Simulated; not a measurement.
# CH₇ClOSi₂: single points with varied inputs, part 2 of 2

Gaussian basis; the settings change from run to run. The steps go on from the part before.

**7. HSE06/def2-SVPD**

This run has charge +1, multiplicity 2.

Contents of in.yaml:

```yaml
crystal:
  periodic: [false, false, false]
  atoms:
    - {symbol: C, position_ang: [-1.213070, 1.191472, -0.342298]}
    - {symbol: Si, position_ang: [0.423960, 0.319900, -0.219634]}
    - {symbol: O, position_ang: [1.028181, -0.081370, -1.693157]}
    - {symbol: Si, position_ang: [0.391586, -1.651662, 1.036616]}
    - {symbol: Cl, position_ang: [1.724413, 1.644455, 0.711995]}
    - {symbol: H, position_ang: [-1.591917, 1.439819, 0.651701]}
    - {symbol: H, position_ang: [-1.114276, 2.122019, -0.907864]}
    - {symbol: H, position_ang: [-1.945638, 0.555086, -0.845308]}
    - {symbol: H, position_ang: [1.239001, 0.625037, -2.306999]}
    - {symbol: H, position_ang: [-0.513507, -2.653856, 0.410873]}
    - {symbol: H, position_ang: [-0.112418, -1.346651, 2.402862]}
    - {symbol: H, position_ang: [1.760685, -2.219548, 1.135212]}
basis:
  gaussian: {orbitals: def2-SVPD}
total_charge: 1
magnetization: {spin_polarized: true, initial_magnetization: 1}
hamiltonian: {xc: {name: HSE06}}
output: {forces: true}
```

On the command line:

```
> dft run in.yaml --threads 4 --pin off --events-out ev --progress --plain --max-ram 10444MiB
```

Output:

```text
Functional definition: HSE06
  name "HSE06"
  cite "Heyd, Scuseria & Ernzerhof, J. Chem. Phys. 118, 8207 (2003) doi:10.1063/1.1564060"
  cite "Krukau, Vydrov, Izmaylov & Scuseria, J. Chem. Phys. 125, 224106 (2006) doi:10.1063/1.2404663"
  cite "Heyd & Scuseria, J. Chem. Phys. 120, 7274 (2004) doi:10.1063/1.1668634"
  cite "Ernzerhof & Perdew, J. Chem. Phys. 109, 3313 (1998) doi:10.1063/1.476928"
  cite "Perdew, Burke & Ernzerhof, Phys. Rev. Lett. 77, 3865 (1996) doi:10.1103/PhysRevLett.77.3865"
  parent pbe
  parameter a = 0.25
  parameter omega = 0.11/bohr
  # The whole range is PBE's own exchange, as in plane waves. The composition of these papers is wPBEh.
  exchange = pbe_x - a*pbe_x_sr(omega) + a*exact_x_sr(omega)
  correlation = pbe_c
1681 factors; integrals over basis functions are off by at most 1.2e-3 eV
212 factors; integrals over basis functions are off by at most 7.2e-7 eV
mean field evaluation 1: about -31429.7903 eV, gradient 5.8e1 eV
mean field evaluation 2: about -31382.2498 eV, gradient 1.1e2 eV
mean field evaluation 4: about -31442.9350 eV, gradient 8.8e0 eV
mean field evaluation 8: about -31443.4296 eV, gradient 5.6e-1 eV
mean field evaluation 16: about -31443.4322 eV, gradient 1.0e-3 eV
mean field -31443.43221031 eV, -1155.5248206050 hartree, gradient 4.4e-5 eV, S^2 0.754705; 1 other end points of the search recorded, 0 dependent functions left out
the calculation of the forces begins
reference -31443.43226785 eV, -1155.5248227195 hartree; 33, 32 occupied and 141, 142 virtual orbitals, 1681 factors
Total energy: -31443.43226785 eV, -1155.5248227195 hartree
Atom 0 at    -1.213070     1.191472    -0.342298 Å, force    -1.275051    -0.154343     0.399205 eV/Å
Atom 1 at     0.423960     0.319900    -0.219634 Å, force     1.214079     1.989655    -1.448228 eV/Å
Atom 2 at     1.028181    -0.081370    -1.693157 Å, force    -0.535031    -0.297769     0.613500 eV/Å
Atom 3 at     0.391586    -1.651662     1.036616 Å, force    -0.028301    -2.152393     1.640272 eV/Å
Atom 4 at     1.724413     1.644455     0.711995 Å, force    -0.254281    -0.544578     0.121286 eV/Å
Atom 5 at    -1.591917     1.439819     0.651701 Å, force     0.012131    -0.014895     0.315661 eV/Å
Atom 6 at    -1.114276     2.122019    -0.907864 Å, force     0.524186     0.150135    -0.232344 eV/Å
Atom 7 at    -1.945638     0.555086    -0.845308 Å, force    -0.058267    -0.272794    -0.127646 eV/Å
Atom 8 at     1.239001     0.625037    -2.306999 Å, force     0.381492     0.068541    -0.397941 eV/Å
Atom 9 at    -0.513507    -2.653856     0.410873 Å, force    -0.166745     0.352767    -0.492558 eV/Å
Atom 10 at    -0.112418    -1.346651     2.402862 Å, force    -0.059379     0.491095    -0.092772 eV/Å
Atom 11 at     1.760685    -2.219548     1.135212 Å, force     0.245166     0.384579    -0.298435 eV/Å
Dipole moment:    -0.521847    -0.108163    -0.049216 e Å
```

It took 9 s on 4 threads of Arm Neoverse V1, shared host; peak memory 0.76 GiB.

Largest force 2.744 eV/Å, ⟨S²⟩ 0.755.

**8. wPBEh/6-31G**

Options: multiplicity 3.

in.yaml, as its differences from that of step 7:

```diff
@@ -16,6 +16,4 @@
 basis:
-  gaussian: {orbitals: def2-SVPD}
-total_charge: 1
-magnetization: {spin_polarized: true, initial_magnetization: 1}
-hamiltonian: {xc: {name: HSE06}}
-output: {forces: true}
+  gaussian: {orbitals: 6-31G}
+magnetization: {spin_polarized: true, initial_magnetization: 2}
+hamiltonian: {xc: {name: wPBEh}}
```

Launched as before.

Output, shortened:

```text
Functional definition: wPBEh
  name "wPBEh"
  cite "Heyd, Scuseria & Ernzerhof, J. Chem. Phys. 118, 8207 (2003) doi:10.1063/1.1564060"
  cite "Krukau, Vydrov, Izmaylov & Scuseria, J. Chem. Phys. 125, 224106 (2006) doi:10.1063/1.2404663"
  cite "Heyd & Scuseria, J. Chem. Phys. 120, 7274 (2004) doi:10.1063/1.1668634"
  cite "Ernzerhof & Perdew, J. Chem. Phys. 109, 3313 (1998) doi:10.1063/1.476928"
  cite "Perdew, Burke & Ernzerhof, Phys. Rev. Lett. 77, 3865 (1996) doi:10.1103/PhysRevLett.77.3865"
  parent pbe
[...]
846 factors; integrals over basis functions are off by at most 2.2e-4 eV
142 factors; integrals over basis functions are off by at most 3.9e-7 eV
[...]
mean field -31454.39445490 eV, -1155.9276756633 hartree, gradient 1.5e-5 eV, S^2 2.002445; 8 other end points of the search recorded, 0 dependent functions left out
reference -31454.39449956 eV, -1155.9276773044 hartree; 34, 32 occupied and 37, 39 virtual orbitals, 846 factors
Total energy: -31454.39449956 eV, -1155.9276773044 hartree
```

Run time: 6.5 s. Hardware: 4 threads of Arm Neoverse V1, shared host; peak memory 0.31 GiB.

⟨S²⟩ 2.002.

**9. B2GP-PLYP/pcseg-2**

in.yaml, as its differences from that of step 8:

```diff
@@ -16,4 +16,4 @@
 basis:
-  gaussian: {orbitals: 6-31G}
-magnetization: {spin_polarized: true, initial_magnetization: 2}
-hamiltonian: {xc: {name: wPBEh}}
+  gaussian: {orbitals: pcseg-2}
+hamiltonian: {xc: {name: B2GP-PLYP}}
+output: {forces: true}
```

Same command.

Output, shortened:

```text
Functional definition: B2GP-PLYP
  name "B2GP-PLYP"
  cite "Karton, Tarnopolsky, Lamère, Schatz & Martin, J. Phys. Chem. A 112, 12868 (2008) doi:10.1021/jp801805p"
  cite "Becke, Phys. Rev. A 38, 3098 (1988) doi:10.1103/PhysRevA.38.3098"
  cite "Lee, Yang & Parr, Phys. Rev. B 37, 785 (1988) doi:10.1103/PhysRevB.37.785"
[...]
1560 factors; integrals over basis functions are off by at most 8.8e-4 eV
[...]
mean field -31455.49348937 eV, -1155.9680644349 hartree, gradient 7.9e-6 eV, S^2 0.000000; 0 other end points of the search recorded, 0 dependent functions left out
17 core orbitals not correlated: weight in the atoms' cores, before any rotation towards them, 1.000 or more for the frozen orbitals, at most 0.000 for the correlated occupied ones
reference -31455.49365173 eV, -1155.9680704017 hartree; 16, 16 occupied and 227, 227 virtual orbitals, 1560 factors
[...]
Atom 2 at     1.028181    -0.081370    -1.693157 Å, force     0.027619     0.177383    -0.092369 eV/Å
Atom 3 at     0.391586    -1.651662     1.036616 Å, force    -0.017895    -0.204157     0.115023 eV/Å
Atom 4 at     1.724413     1.644455     0.711995 Å, force    -0.022703    -0.002301    -0.030412 eV/Å
Atom 5 at    -1.591917     1.439819     0.651701 Å, force     0.050012    -0.031116    -0.171573 eV/Å
Atom 6 at    -1.114276     2.122019    -0.907864 Å, force    -0.035425    -0.150654     0.094729 eV/Å
Atom 7 at    -1.945638     0.555086    -0.845308 Å, force     0.112612     0.118707     0.079445 eV/Å
Atom 8 at     1.239001     0.625037    -2.306999 Å, force    -0.034610    -0.145636     0.074998 eV/Å
Atom 9 at    -0.513507    -2.653856     0.410873 Å, force     0.131734     0.150357     0.087172 eV/Å
Atom 10 at    -0.112418    -1.346651     2.402862 Å, force     0.075177    -0.042568    -0.197040 eV/Å
Atom 11 at     1.760685    -2.219548     1.135212 Å, force    -0.197623     0.087270    -0.014850 eV/Å
Dipole moment:    -0.310343     0.114058    -0.237348 e Å
```

Run time: 17 s. Hardware: 4 threads of Arm Neoverse V1, shared host; peak memory 0.85 GiB.

Largest force 0.235 eV/Å, dipole 1.95 D.

**10. BCCD(T)/cc-pVDZ**

This run has charge +1, multiplicity 2, density fitting with cc-pVTZ-jkfit.

in.yaml, as its differences from that of step 9:

```diff
@@ -16,4 +16,6 @@
 basis:
-  gaussian: {orbitals: pcseg-2}
-hamiltonian: {xc: {name: B2GP-PLYP}}
-output: {forces: true}
+  gaussian: {orbitals: cc-pVDZ, fitting: {mean_field: cc-pVTZ-jkfit}}
+total_charge: 1
+magnetization: {spin_polarized: true, initial_magnetization: 1}
+hamiltonian: {xc: {name: HF}}
+correlation: {method: bccd_t}
```

The command is unchanged.

Output, shortened:

```text
Functional definition: HF
  name "HF"
  cite "Fock, Z. Phys. 61, 126 (1930) doi:10.1007/BF01340294"
  parent pbe
[...]
731 factors; integrals over basis functions are off by at most 1.0e-1 eV
[...]
mean field -31400.05551402 eV, -1153.9307564182 hartree, gradient 1.3e-6 eV, S^2 0.767354; 5 other end points of the search recorded, 0 dependent functions left out
determinant -31400.05551402 eV, -1153.9307564182 hartree, with singles and doubles -31419.56626338 eV, -1154.6477632321 hartree
determinant -31399.02438661 eV, -1153.8928631849 hartree, with singles and doubles -31418.28605626 eV, -1154.6007164883 hartree
17 core orbitals not correlated: weight in the atoms' cores, before any rotation towards them, 1.000 or more for the frozen orbitals, at most 0.000 for the correlated occupied ones
reference -31400.05551402 eV, -1153.9307564182 hartree; 16, 15 occupied and 84, 85 virtual orbitals, 731 factors
second order -17.76348458 eV of doubles, -0.00000000 eV of singles
cycle   1  -19.47865735 eV  change    3.2e-2 eV  update   1.9e-2
[...]
cycle  13  -19.48271870 eV  change    6.6e-6 eV  update   2.6e-5
perturbative correction -0.60811459 eV, -0.0223477991 hartree
Total energy: -31420.14634732 eV, -1154.6690809239 hartree
```

It took 50 s on 4 threads of Arm Neoverse V1, shared host; peak memory 1.4 GiB.

⟨S²⟩ 0.767.

**11. All runs side by side**

```
               level  charge  multiplicity  geometry  functions  energy (eV)   time
  wB97X/x2c-TZVPPall       0             1   relaxed        286   -31554.257   13 s
   revPBE0/def2-TZVP       0             1   relaxed        215   -31475.659  2.8 s
      r2SCAN0/6-31G*       0             1   relaxed        101   -31472.937    9 s
        B3LYP5/6-31G       0             1   relaxed         71   -31468.538  1.1 s
PBE-QIDH/aug-cc-pVDZ       0             3    shaken        190   -31449.973   53 s
     HSE06/def2-SVPD       1             2   relaxed        174   -31443.432    9 s
         wPBEh/6-31G       0             3   relaxed         71   -31454.394  6.5 s
   B2GP-PLYP/pcseg-2       0             1   relaxed        260   -31464.839   17 s
     BCCD(T)/cc-pVDZ       1             2   relaxed        117   -31420.146   50 s
```

**12. Summary of results**

This closing draws on all 2 parts.

```
                                         quantity                       value
                                             runs                           9
                                         quickest         B3LYP5/6-31G, 1.1 s
                                          slowest  PBE-QIDH/aug-cc-pVDZ, 53 s
spread of total energies, same state and geometry                     89.4 eV
                  dipole, same state and geometry              1.94 to 1.95 D
```

**Reading.** Run time spans a factor of 50, from B3LYP5/6-31G to PBE-QIDH/aug-cc-pVDZ. The jobs differ in tasks and options as well as level. Some of these runs are scalar-relativistic and others not, which shifts the totals of all-electron atoms past neon by eV; core potentials, where a basis has them, take the core out of the total altogether. At the PBE0-D4/def2-TZVP geometry and in the same state, runs without warnings or point charges leave forces up to 0.24 eV/Å (B2GP-PLYP/pcseg-2).
